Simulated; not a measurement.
# GaNCl (doublet): geometry optimisation

Where does this start of GaNCl (doublet) end when it is relaxed?

Program: an electronic-structure code, Gaussian basis. Level of theory: UKS PBE0/def2-TZVP. These are calculated values, not measurements.

## 1. Starting geometry

3 atoms, charge 0, spin multiplicity 2.

Atoms are counted from 1 here; the program's logs count them from 0.

Bond lengths: Cl1–Ga2 2.089 Å, Ga2–N3 1.762 Å. Angles: Cl1–Ga2–N3 180.0°.

The start was built by rule and, where that kept it together, relaxed with GFN2-xTB. Sticks and bond lists go by distance. No spin-orbit coupling is included. 

## 2. The run

Contents of in.yaml:

```yaml
crystal:
  periodic: [false, false, false]
  atoms:
    - {symbol: Cl, position_ang: [0.000000, 0.000000, -1.980112]}
    - {symbol: Ga, position_ang: [0.000000, 0.000000, 0.109013]}
    - {symbol: N, position_ang: [0.000000, 0.000000, 1.871099]}
basis:
  gaussian: {orbitals: def2-TZVP}
magnetization: {spin_polarized: true, initial_magnetization: 1}
hamiltonian: {xc: pbe0}
relax: {f_tol: 0.004, max_steps: 80}
```

On the command line:

```bash
dft run in.yaml --threads 1 --pin off --events-out ev --progress --plain --max-ram 2176MiB
```

Output, shortened:

```text
Functional definition: PBE0
  name "PBE0"
  cite "Adamo & Barone, J. Chem. Phys. 110, 6158 (1999) doi:10.1063/1.478522"
  cite "Perdew, Burke & Ernzerhof, Phys. Rev. Lett. 77, 3865 (1996) doi:10.1103/PhysRevLett.77.3865"
  parent pbe
[...]
836 factors; their error is unknown
[...]
mean field -66376.69704955 eV, -2439.2986248297 hartree, gradient 6.7e-5 eV, S^2 0.762115; 0 other end points of the search recorded, 0 dependent functions left out
[...]
reference -66376.69707346 eV, -2439.2986257086 hartree; 28, 27 occupied and 88, 89 virtual orbitals, 836 factors
relax step   1: F+E_penalty+E_count = -66376.69704955 eV  Δ(F+E_penalty+E_count) = +0.000e0 eV  max|allowed force component| = 3.219e-1 eV/Å  Δτ_max = 0.0000 Å  (38 SCF iters, accepted)
[...]
relax step   3: F+E_penalty+E_count = -66376.69859932 eV  Δ(F+E_penalty+E_count) = -3.447e-5 eV  max|allowed force component| = 9.238e-3 eV/Å  Δτ_max = 0.0007 Å  (30 SCF iters, accepted)
[...]
relax step   4: F+E_penalty+E_count = -66376.69860096 eV  Δ(F+E_penalty+E_count) = -1.646e-6 eV  max|allowed force component| = 3.642e-4 eV/Å  Δτ_max = 0.0002 Å  (30 SCF iters, accepted)
836 factors; their error is unknown
mean field -66376.69860096 eV, -2439.2986818432 hartree, gradient 3.1e-5 eV, S^2 0.762080; 1 other end points of the search recorded, 0 dependent functions left out
[...]
reference -66376.69862489 eV, -2439.2986827226 hartree; 28, 27 occupied and 88, 89 virtual orbitals, 836 factors
Total energy: -66376.69862489 eV, -2439.2986827226 hartree
Atom 0 at    -0.000000     0.000000    -1.987355 Å, force    -0.000000     0.000000     0.000325 eV/Å
Atom 1 at     0.000000    -0.000000     0.114294 Å, force     0.000000     0.000000     0.000039 eV/Å
Atom 2 at    -0.000000     0.000000     1.873060 Å, force    -0.000000    -0.000000    -0.000364 eV/Å
Dipole moment:    -0.000000    -0.000000    -0.544149 e Å
```

Run time: 19 s. Hardware: 1 thread of Intel Xeon Platinum 8488C, shared host; peak memory 0.29 GiB.

Relaxation path:

```csv
step,energy from step 1 (eV),largest force component (eV/Å)
1,0.0000,0.3219
2,-0.0015,0.0569
3,-0.0015,0.0092
4,-0.0016,0.0004
```

Bonds that changed most:

```csv
bond,before (Å),after (Å),change (Å)
Cl1–Ga2,2.089,2.102,+0.013
Ga2–N3,1.762,1.759,-0.003
```

Mulliken charges at the end point, from the report:

```csv
atom,value (e)
Cl1,-0.17
Ga2,0.52
N3,-0.35
```

At the end: Bond lengths: Cl1–Ga2 2.102 Å, Ga2–N3 1.759 Å. Angles: Cl1–Ga2–N3 180.0°.

## 3. What came out

| quantity | value |
| --- | --- |
| steps | 4 |
| energy gained | 0.002 eV |
| shift from the start (rms) | 0.005 Å |
| total energy | -66376.6986 eV |
| dipole moment | 2.61 D |
| ⟨S²⟩ | 0.762 |

In words: The bonds of the start are those of the end. Cl1–Ga2 went from 2.089 to 2.102 Å. No vibrations were run, so this is a stationary point, not a proven minimum, and this spin need not be the ground state's.
